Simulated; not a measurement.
# GaH3 (triplet): PBE, r2SCAN, PBE0, B3LYP, wB97M-V, B2PLYP over vertical spin and charge gaps, aug-cc-pVDZ, part 2 of 3

Gaussian basis; aug-cc-pVDZ, all electrons in the functionals, frozen cores in the correlation of double hybrids and RPA.

## Step 15: PBE0, charge 1, doublet

in.yaml

```yaml
crystal:
  periodic: [false, false, false]
  atoms:
    - {symbol: Ga, position_ang: [0.000000, 0.027726, -0.045695]}
    - {symbol: H, position_ang: [0.000000, -1.477599, -0.541473]}
    - {symbol: H, position_ang: [0.405418, -0.220158, 1.851181]}
    - {symbol: H, position_ang: [-0.405418, -0.220158, 1.851181]}
basis:
  gaussian: {orbitals: aug-cc-pVDZ}
total_charge: 1
magnetization: {spin_polarized: true, initial_magnetization: 1}
hamiltonian: {xc: {name: PBE0}}
output: {orbitals: {seedname: orbitals}}
```

Run with:

```console
$ dft run in.yaml --threads 1 --pin off --events-out ev --progress --plain --max-ram 4160MiB --backend cpu
```

The program printed, cut to the lines that bear on the results:

```text
Functional definition: PBE0
  name "PBE0"
  cite "Adamo & Barone, J. Chem. Phys. 110, 6158 (1999) doi:10.1063/1.478522"
  cite "Perdew, Burke & Ernzerhof, Phys. Rev. Lett. 77, 3865 (1996) doi:10.1103/PhysRevLett.77.3865"
  parent pbe
[...]
659 factors; integrals over basis functions are off by at most 1.4e-3 eV
[...]
mean field -52408.62597429 eV, -1925.9814807125 hartree, gradient 5.1e-5 eV, S^2 0.756972; 0 other end points of the search recorded, 0 dependent functions left out
reference -52408.62599803 eV, -1925.9814815848 hartree; 17, 16 occupied and 46, 47 virtual orbitals, 659 factors
Total energy: -52408.62599803 eV, -1925.9814815848 hartree
```

Run time: 1.7 s. Hardware: 1 thread of AMD EPYC 7R13, shared host.

From the report: ⟨S²⟩ of the determinant 0.757 (pure doublet: 0.75).

From charge 0, triplet: +6.738 eV.

## Step 16: PBE0, charge 1, quartet

Edit in.yaml of step 15 so:

```diff
@@ -10,4 +10,4 @@
 total_charge: 1
-magnetization: {spin_polarized: true, initial_magnetization: 1}
+magnetization: {spin_polarized: true, initial_magnetization: 3}
 hamiltonian: {xc: {name: PBE0}}
-output: {orbitals: {seedname: orbitals}}
+output: {forces: true, orbitals: {seedname: orbitals}}
```

The command is unchanged.

The program printed:

```text
Functional definition: PBE0
  name "PBE0"
  cite "Adamo & Barone, J. Chem. Phys. 110, 6158 (1999) doi:10.1063/1.478522"
  cite "Perdew, Burke & Ernzerhof, Phys. Rev. Lett. 77, 3865 (1996) doi:10.1103/PhysRevLett.77.3865"
  parent pbe
  parameter a = 0.25
  parameter kappa = 0.804
  parameter beta = 0.06672455060314922
  exchange = (1 - a)*pbe_x(kappa = kappa, mu = beta*pi^2/3) + a*exact_x
  correlation = pbe_c(beta = beta)
659 factors; integrals over basis functions are off by at most 1.4e-3 eV
mean field evaluation 1: about -52401.3673 eV, gradient 1.1e1 eV
mean field evaluation 2: about -52401.0474 eV, gradient 1.2e1 eV
mean field evaluation 4: about -52402.9230 eV, gradient 5.6e-1 eV
mean field evaluation 8: about -52402.9446 eV, gradient 6.2e-2 eV
mean field evaluation 16: about -52402.9447 eV, gradient 7.7e-5 eV
mean field -52402.94467198 eV, -1925.7726967034 hartree, gradient 7.7e-5 eV, S^2 3.752067; 0 other end points of the search recorded, 0 dependent functions left out
the calculation of the forces begins
reference -52402.94469851 eV, -1925.7726976787 hartree; 18, 15 occupied and 45, 48 virtual orbitals, 659 factors
Total energy: -52402.94469851 eV, -1925.7726976787 hartree
Atom 0 at     0.000000     0.027726    -0.045695 Å, force    -0.000000     3.967093     1.727281 eV/Å
Atom 1 at     0.000000    -1.477599    -0.541473 Å, force    -0.000000    -3.710123    -0.734663 eV/Å
Atom 2 at     0.405418    -0.220158     1.851181 Å, force     1.222515    -0.128485    -0.496309 eV/Å
Atom 3 at    -0.405418    -0.220158     1.851181 Å, force    -1.222515    -0.128485    -0.496309 eV/Å
Dipole moment:    -0.000000    -0.382389     0.179437 e Å
```

Run time: 1.8 s. Hardware: 1 thread of AMD EPYC 7R13, shared host.

From the report: ⟨S²⟩ of the determinant 3.752 (pure quartet: 3.75).

From charge 0, triplet: +12.419 eV.

## Step 17: B3LYP, charge 0, triplet

Edit in.yaml of step 16 so:

```diff
@@ -9,5 +9,3 @@
   gaussian: {orbitals: aug-cc-pVDZ}
-total_charge: 1
-magnetization: {spin_polarized: true, initial_magnetization: 3}
-hamiltonian: {xc: {name: PBE0}}
-output: {forces: true, orbitals: {seedname: orbitals}}
+magnetization: {spin_polarized: true, initial_magnetization: 2}
+hamiltonian: {xc: {name: B3LYP}}
```

The command is unchanged.

The program printed, cut to the lines that bear on the results:

```text
Functional definition: B3LYP
  name "B3LYP"
  cite "Stephens, Devlin, Chabalowski & Frisch, J. Phys. Chem. 98, 11623 (1994) doi:10.1021/j100096a001"
  cite "Becke, Phys. Rev. A 38, 3098 (1988) doi:10.1103/PhysRevA.38.3098"
  cite "Lee, Yang & Parr, Phys. Rev. B 37, 785 (1988) doi:10.1103/PhysRevB.37.785"
  cite "Vosko, Wilk & Nusair, Can. J. Phys. 58, 1200 (1980) doi:10.1139/p80-159"
[...]
659 factors; integrals over basis functions are off by at most 1.4e-3 eV
[...]
mean field -52423.85972831 eV, -1926.5413108468 hartree, gradient 6.8e-5 eV, S^2 2.003439; 0 other end points of the search recorded, 0 dependent functions left out
reference -52423.85998324 eV, -1926.5413202156 hartree; 18, 16 occupied and 45, 47 virtual orbitals, 659 factors
Total energy: -52423.85998324 eV, -1926.5413202156 hartree
```

It took 1.7 s on 1 thread of AMD EPYC 7R13, shared host.

From the report: ⟨S²⟩ of the determinant 2.003 (pure triplet: 2.00).

## Step 18: B3LYP, charge 0, singlet

Edit in.yaml of step 17 so:

```diff
@@ -9,3 +9,3 @@
   gaussian: {orbitals: aug-cc-pVDZ}
-magnetization: {spin_polarized: true, initial_magnetization: 2}
+magnetization: {spin_polarized: true, initial_magnetization: 0}
 hamiltonian: {xc: {name: B3LYP}}
```

The command is unchanged.

The program printed, cut to the lines that bear on the results:

```text
Functional definition: B3LYP
  name "B3LYP"
  cite "Stephens, Devlin, Chabalowski & Frisch, J. Phys. Chem. 98, 11623 (1994) doi:10.1021/j100096a001"
  cite "Becke, Phys. Rev. A 38, 3098 (1988) doi:10.1103/PhysRevA.38.3098"
  cite "Lee, Yang & Parr, Phys. Rev. B 37, 785 (1988) doi:10.1103/PhysRevB.37.785"
  cite "Vosko, Wilk & Nusair, Can. J. Phys. 58, 1200 (1980) doi:10.1139/p80-159"
[...]
659 factors; integrals over basis functions are off by at most 1.4e-3 eV
[...]
mean field -52424.99229826 eV, -1926.5829320251 hartree, gradient 1.4e-5 eV, S^2 0.000000; 1 other end points of the search recorded, 0 dependent functions left out
reference -52424.99254944 eV, -1926.5829412556 hartree; 17, 17 occupied and 46, 46 virtual orbitals, 659 factors
Total energy: -52424.99254944 eV, -1926.5829412556 hartree
```

Wall time 4.2 s (1 thread of AMD EPYC 7R13, shared host).

From the report: ⟨S²⟩ of the determinant 0.000 (pure singlet: 0.00).

From charge 0, triplet: -1.133 eV.

## Step 19: B3LYP, charge 0, quintet

Edit in.yaml of step 18 so:

```diff
@@ -9,3 +9,3 @@
   gaussian: {orbitals: aug-cc-pVDZ}
-magnetization: {spin_polarized: true, initial_magnetization: 0}
+magnetization: {spin_polarized: true, initial_magnetization: 4}
 hamiltonian: {xc: {name: B3LYP}}
```

Same command.

The program printed, cut to the lines that bear on the results:

```text
Functional definition: B3LYP
  name "B3LYP"
  cite "Stephens, Devlin, Chabalowski & Frisch, J. Phys. Chem. 98, 11623 (1994) doi:10.1021/j100096a001"
  cite "Becke, Phys. Rev. A 38, 3098 (1988) doi:10.1103/PhysRevA.38.3098"
  cite "Lee, Yang & Parr, Phys. Rev. B 37, 785 (1988) doi:10.1103/PhysRevB.37.785"
  cite "Vosko, Wilk & Nusair, Can. J. Phys. 58, 1200 (1980) doi:10.1139/p80-159"
[...]
659 factors; integrals over basis functions are off by at most 1.4e-3 eV
[...]
mean field -52416.34208475 eV, -1926.2650425418 hartree, gradient 6.0e-5 eV, S^2 6.001860; 0 other end points of the search recorded, 0 dependent functions left out
reference -52416.34238307 eV, -1926.2650535050 hartree; 19, 15 occupied and 44, 48 virtual orbitals, 659 factors
Total energy: -52416.34238307 eV, -1926.2650535050 hartree
```

It took 1.9 s on 1 thread of AMD EPYC 7R13, shared host.

From the report: ⟨S²⟩ of the determinant 6.002 (pure quintet: 6.00).

From charge 0, triplet: +7.518 eV.

## Step 20: B3LYP, charge 1, doublet

Edit in.yaml of step 19 so:

```diff
@@ -9,3 +9,4 @@
   gaussian: {orbitals: aug-cc-pVDZ}
-magnetization: {spin_polarized: true, initial_magnetization: 4}
+total_charge: 1
+magnetization: {spin_polarized: true, initial_magnetization: 1}
 hamiltonian: {xc: {name: B3LYP}}
```

The command is unchanged.

The program printed, cut to the lines that bear on the results:

```text
Functional definition: B3LYP
  name "B3LYP"
  cite "Stephens, Devlin, Chabalowski & Frisch, J. Phys. Chem. 98, 11623 (1994) doi:10.1021/j100096a001"
  cite "Becke, Phys. Rev. A 38, 3098 (1988) doi:10.1103/PhysRevA.38.3098"
  cite "Lee, Yang & Parr, Phys. Rev. B 37, 785 (1988) doi:10.1103/PhysRevB.37.785"
  cite "Vosko, Wilk & Nusair, Can. J. Phys. 58, 1200 (1980) doi:10.1139/p80-159"
[...]
659 factors; integrals over basis functions are off by at most 1.4e-3 eV
[...]
mean field -52417.16756761 eV, -1926.2953784774 hartree, gradient 4.8e-5 eV, S^2 0.756244; 0 other end points of the search recorded, 0 dependent functions left out
reference -52417.16776603 eV, -1926.2953857693 hartree; 17, 16 occupied and 46, 47 virtual orbitals, 659 factors
Total energy: -52417.16776603 eV, -1926.2953857693 hartree
```

Run time: 1.8 s. Hardware: 1 thread of AMD EPYC 7R13, shared host.

From the report: ⟨S²⟩ of the determinant 0.756 (pure doublet: 0.75).

From charge 0, triplet: +6.692 eV.

## Step 21: B3LYP, charge 1, quartet

Edit in.yaml of step 20 so:

```diff
@@ -10,3 +10,3 @@
 total_charge: 1
-magnetization: {spin_polarized: true, initial_magnetization: 1}
+magnetization: {spin_polarized: true, initial_magnetization: 3}
 hamiltonian: {xc: {name: B3LYP}}
```

Same command.

The program printed, cut to the lines that bear on the results:

```text
Functional definition: B3LYP
  name "B3LYP"
  cite "Stephens, Devlin, Chabalowski & Frisch, J. Phys. Chem. 98, 11623 (1994) doi:10.1021/j100096a001"
  cite "Becke, Phys. Rev. A 38, 3098 (1988) doi:10.1103/PhysRevA.38.3098"
  cite "Lee, Yang & Parr, Phys. Rev. B 37, 785 (1988) doi:10.1103/PhysRevB.37.785"
  cite "Vosko, Wilk & Nusair, Can. J. Phys. 58, 1200 (1980) doi:10.1139/p80-159"
[...]
659 factors; integrals over basis functions are off by at most 1.4e-3 eV
[...]
mean field -52411.18367266 eV, -1926.0754743940 hartree, gradient 1.1e-5 eV, S^2 3.752136; 0 other end points of the search recorded, 0 dependent functions left out
reference -52411.18387338 eV, -1926.0754817705 hartree; 18, 15 occupied and 45, 48 virtual orbitals, 659 factors
Total energy: -52411.18387338 eV, -1926.0754817705 hartree
```

It took 1.9 s on 1 thread of AMD EPYC 7R13, shared host.

From the report: ⟨S²⟩ of the determinant 3.752 (pure quartet: 3.75).

From charge 0, triplet: +12.676 eV.

## Step 22: wB97M-V, charge 0, triplet

Edit in.yaml of step 21 so:

```diff
@@ -9,4 +9,4 @@
   gaussian: {orbitals: aug-cc-pVDZ}
-total_charge: 1
-magnetization: {spin_polarized: true, initial_magnetization: 3}
-hamiltonian: {xc: {name: B3LYP}}
+magnetization: {spin_polarized: true, initial_magnetization: 2}
+hamiltonian: {xc: {name: wB97M-V}}
+output: {forces: true, orbitals: {seedname: orbitals}}
```

Launched as before.

The program printed:

```text
Functional definition: wB97M-V
  name "wB97M-V"
  cite "Mardirossian & Head-Gordon, J. Chem. Phys. 144, 214110 (2016) doi:10.1063/1.4952647"
  cite "Becke, J. Chem. Phys. 107, 8554 (1997) doi:10.1063/1.475007"
  cite "Vydrov & Van Voorhis, J. Chem. Phys. 133, 244103 (2010) doi:10.1063/1.3521275"
  # Of w^i u^j: cxij and so on, Table III.
  parameter omega = 0.3/bohr
  parameter cx = 0.15
  parameter cx01 = 1.007
  parameter cx10 = 0.259
  parameter css00 = 0.443
  parameter css04 = -1.437
  parameter css10 = -4.535
  parameter css20 = -3.390
  parameter css43 = 4.278
  parameter cos00 = 1.000
  parameter cos10 = 1.358
  parameter cos20 = 2.924
  parameter cos21 = -8.812
  parameter cos60 = -1.390
  parameter cos61 = 9.142
  parameter b = 6.0
  parameter c = 0.01
  gx(w, u) = 1 - cx + cx01*u + cx10*w
  gss(w, u) = css00 + css04*u^4 + css10*w + css20*w^2 + css43*w^4*u^3
  gos(w, u) = cos00 + cos10*w + (cos20 + cos21*u)*w^2 + (cos60 + cos61*u)*w^6
  exchange = spin_sum(e_x_unif_sr(omega)*gx(b97_w, b97_u_x)) + cx*exact_x_sr(omega) + exact_x_lr(omega)
  correlation = spin_sum(e_c_pw_mod_same_spin*gss(b97_w, b97_u_same))
      + integral(e_c_pw_mod_opposite_spin*gos(b97_w_opposite, b97_u_opposite)) + vv10(b, c)
659 factors; integrals over basis functions are off by at most 1.4e-3 eV
256 factors; integrals over basis functions are off by at most 4.0e-6 eV
mean field evaluation 1: about -52418.3515 eV, gradient 6.6e0 eV
mean field evaluation 2: about -52418.8585 eV, gradient 2.4e0 eV
mean field evaluation 4: about -52418.9492 eV, gradient 3.3e-1 eV
mean field evaluation 8: about -52418.9596 eV, gradient 4.6e-2 eV
mean field evaluation 16: about -52418.9597 eV, gradient 6.9e-5 eV
mean field -52418.95969459 eV, -1926.3612379292 hartree, gradient 6.9e-5 eV, S^2 2.003369; 0 other end points of the search recorded, 0 dependent functions left out
the calculation of the forces begins
reference -52418.95976295 eV, -1926.3612404415 hartree; 18, 16 occupied and 45, 47 virtual orbitals, 659 factors
Total energy: -52418.95976295 eV, -1926.3612404415 hartree
Atom 0 at     0.000000     0.027726    -0.045695 Å, force    -0.000000    -0.060109    -0.052685 eV/Å
Atom 1 at     0.000000    -1.477599    -0.541473 Å, force     0.000000     0.066400     0.025268 eV/Å
Atom 2 at     0.405418    -0.220158     1.851181 Å, force     0.236083    -0.003145     0.013709 eV/Å
Atom 3 at    -0.405418    -0.220158     1.851181 Å, force    -0.236083    -0.003145     0.013709 eV/Å
Dipole moment:    -0.000000     0.050635     0.125366 e Å
```

Wall time 6.5 s (1 thread of AMD EPYC 7R13, shared host); peak memory 0.27 GiB.

From the report: ⟨S²⟩ of the determinant 2.003 (pure triplet: 2.00).

## Step 23: wB97M-V, charge 0, singlet

Edit in.yaml of step 22 so:

```diff
@@ -9,4 +9,4 @@
   gaussian: {orbitals: aug-cc-pVDZ}
-magnetization: {spin_polarized: true, initial_magnetization: 2}
+magnetization: {spin_polarized: true, initial_magnetization: 0}
 hamiltonian: {xc: {name: wB97M-V}}
-output: {forces: true, orbitals: {seedname: orbitals}}
+output: {orbitals: {seedname: orbitals}}
```

The command is unchanged.

The program printed, cut to the lines that bear on the results:

```text
Functional definition: wB97M-V
  name "wB97M-V"
  cite "Mardirossian & Head-Gordon, J. Chem. Phys. 144, 214110 (2016) doi:10.1063/1.4952647"
  cite "Becke, J. Chem. Phys. 107, 8554 (1997) doi:10.1063/1.475007"
  cite "Vydrov & Van Voorhis, J. Chem. Phys. 133, 244103 (2010) doi:10.1063/1.3521275"
  # Of w^i u^j: cxij and so on, Table III.
[...]
  gx(w, u) = 1 - cx + cx01*u + cx10*w
[...]
659 factors; integrals over basis functions are off by at most 1.4e-3 eV
256 factors; integrals over basis functions are off by at most 4.0e-6 eV
[...]
mean field -52420.06837565 eV, -1926.4019812067 hartree, gradient 2.3e-5 eV, S^2 0.000000; 1 other end points of the search recorded, 0 dependent functions left out
reference -52420.06844855 eV, -1926.4019838856 hartree; 17, 17 occupied and 46, 46 virtual orbitals, 659 factors
Total energy: -52420.06844855 eV, -1926.4019838856 hartree
```

Wall time 7 s (1 thread of AMD EPYC 7R13, shared host); peak memory 0.28 GiB.

From the report: ⟨S²⟩ of the determinant 0.000 (pure singlet: 0.00).

From charge 0, triplet: -1.109 eV.

## Step 24: wB97M-V, charge 0, quintet

Edit in.yaml of step 23 so:

```diff
@@ -9,4 +9,4 @@
   gaussian: {orbitals: aug-cc-pVDZ}
-magnetization: {spin_polarized: true, initial_magnetization: 0}
+magnetization: {spin_polarized: true, initial_magnetization: 4}
 hamiltonian: {xc: {name: wB97M-V}}
-output: {orbitals: {seedname: orbitals}}
+output: {forces: true, orbitals: {seedname: orbitals}}
```

Launched as before.

The program printed:

```text
Functional definition: wB97M-V
  name "wB97M-V"
  cite "Mardirossian & Head-Gordon, J. Chem. Phys. 144, 214110 (2016) doi:10.1063/1.4952647"
  cite "Becke, J. Chem. Phys. 107, 8554 (1997) doi:10.1063/1.475007"
  cite "Vydrov & Van Voorhis, J. Chem. Phys. 133, 244103 (2010) doi:10.1063/1.3521275"
  # Of w^i u^j: cxij and so on, Table III.
  parameter omega = 0.3/bohr
  parameter cx = 0.15
  parameter cx01 = 1.007
  parameter cx10 = 0.259
  parameter css00 = 0.443
  parameter css04 = -1.437
  parameter css10 = -4.535
  parameter css20 = -3.390
  parameter css43 = 4.278
  parameter cos00 = 1.000
  parameter cos10 = 1.358
  parameter cos20 = 2.924
  parameter cos21 = -8.812
  parameter cos60 = -1.390
  parameter cos61 = 9.142
  parameter b = 6.0
  parameter c = 0.01
  gx(w, u) = 1 - cx + cx01*u + cx10*w
  gss(w, u) = css00 + css04*u^4 + css10*w + css20*w^2 + css43*w^4*u^3
  gos(w, u) = cos00 + cos10*w + (cos20 + cos21*u)*w^2 + (cos60 + cos61*u)*w^6
  exchange = spin_sum(e_x_unif_sr(omega)*gx(b97_w, b97_u_x)) + cx*exact_x_sr(omega) + exact_x_lr(omega)
  correlation = spin_sum(e_c_pw_mod_same_spin*gss(b97_w, b97_u_same))
      + integral(e_c_pw_mod_opposite_spin*gos(b97_w_opposite, b97_u_opposite)) + vv10(b, c)
659 factors; integrals over basis functions are off by at most 1.4e-3 eV
256 factors; integrals over basis functions are off by at most 4.0e-6 eV
mean field evaluation 1: about -52410.6014 eV, gradient 7.1e0 eV
mean field evaluation 2: about -52411.1989 eV, gradient 2.9e0 eV
mean field evaluation 4: about -52411.4098 eV, gradient 7.1e-1 eV
mean field evaluation 8: about -52411.4504 eV, gradient 6.3e-2 eV
mean field evaluation 16: about -52411.4506 eV, gradient 2.2e-4 eV
mean field -52411.45058225 eV, -1926.0852831405 hartree, gradient 4.8e-5 eV, S^2 6.001722; 2 other end points of the search recorded, 0 dependent functions left out
the calculation of the forces begins
reference -52411.45066371 eV, -1926.0852861341 hartree; 19, 15 occupied and 44, 48 virtual orbitals, 659 factors
Total energy: -52411.45066371 eV, -1926.0852861341 hartree
Atom 0 at     0.000000     0.027726    -0.045695 Å, force    -0.000000     3.347322    -0.898646 eV/Å
Atom 1 at     0.000000    -1.477599    -0.541473 Å, force     0.000000    -3.093730    -1.014380 eV/Å
Atom 2 at     0.405418    -0.220158     1.851181 Å, force     0.133320    -0.126796     0.956513 eV/Å
Atom 3 at    -0.405418    -0.220158     1.851181 Å, force    -0.133320    -0.126796     0.956513 eV/Å
Dipole moment:    -0.000000    -0.245539     0.343251 e Å
```

Run time: 8 s. Hardware: 1 thread of AMD EPYC 7R13, shared host; peak memory 0.28 GiB.

From the report: ⟨S²⟩ of the determinant 6.002 (pure quintet: 6.00).

From charge 0, triplet: +7.509 eV.

## Step 25: wB97M-V, charge 1, doublet

Edit in.yaml of step 24 so:

```diff
@@ -9,4 +9,5 @@
   gaussian: {orbitals: aug-cc-pVDZ}
-magnetization: {spin_polarized: true, initial_magnetization: 4}
+total_charge: 1
+magnetization: {spin_polarized: true, initial_magnetization: 1}
 hamiltonian: {xc: {name: wB97M-V}}
-output: {forces: true, orbitals: {seedname: orbitals}}
+output: {orbitals: {seedname: orbitals}}
```

Same command.

The program printed, cut to the lines that bear on the results:

```text
Functional definition: wB97M-V
  name "wB97M-V"
  cite "Mardirossian & Head-Gordon, J. Chem. Phys. 144, 214110 (2016) doi:10.1063/1.4952647"
  cite "Becke, J. Chem. Phys. 107, 8554 (1997) doi:10.1063/1.475007"
  cite "Vydrov & Van Voorhis, J. Chem. Phys. 133, 244103 (2010) doi:10.1063/1.3521275"
  # Of w^i u^j: cxij and so on, Table III.
[...]
  gx(w, u) = 1 - cx + cx01*u + cx10*w
[...]
659 factors; integrals over basis functions are off by at most 1.4e-3 eV
256 factors; integrals over basis functions are off by at most 4.0e-6 eV
[...]
mean field -52412.33903342 eV, -1926.1179331188 hartree, gradient 1.9e-5 eV, S^2 0.756178; 0 other end points of the search recorded, 0 dependent functions left out
reference -52412.33906702 eV, -1926.1179343535 hartree; 17, 16 occupied and 46, 47 virtual orbitals, 659 factors
Total energy: -52412.33906702 eV, -1926.1179343535 hartree
```

Wall time 6 s (1 thread of AMD EPYC 7R13, shared host); peak memory 0.28 GiB.

From the report: ⟨S²⟩ of the determinant 0.756 (pure doublet: 0.75).

From charge 0, triplet: +6.621 eV.

(Part 2 of 3 ends here.)
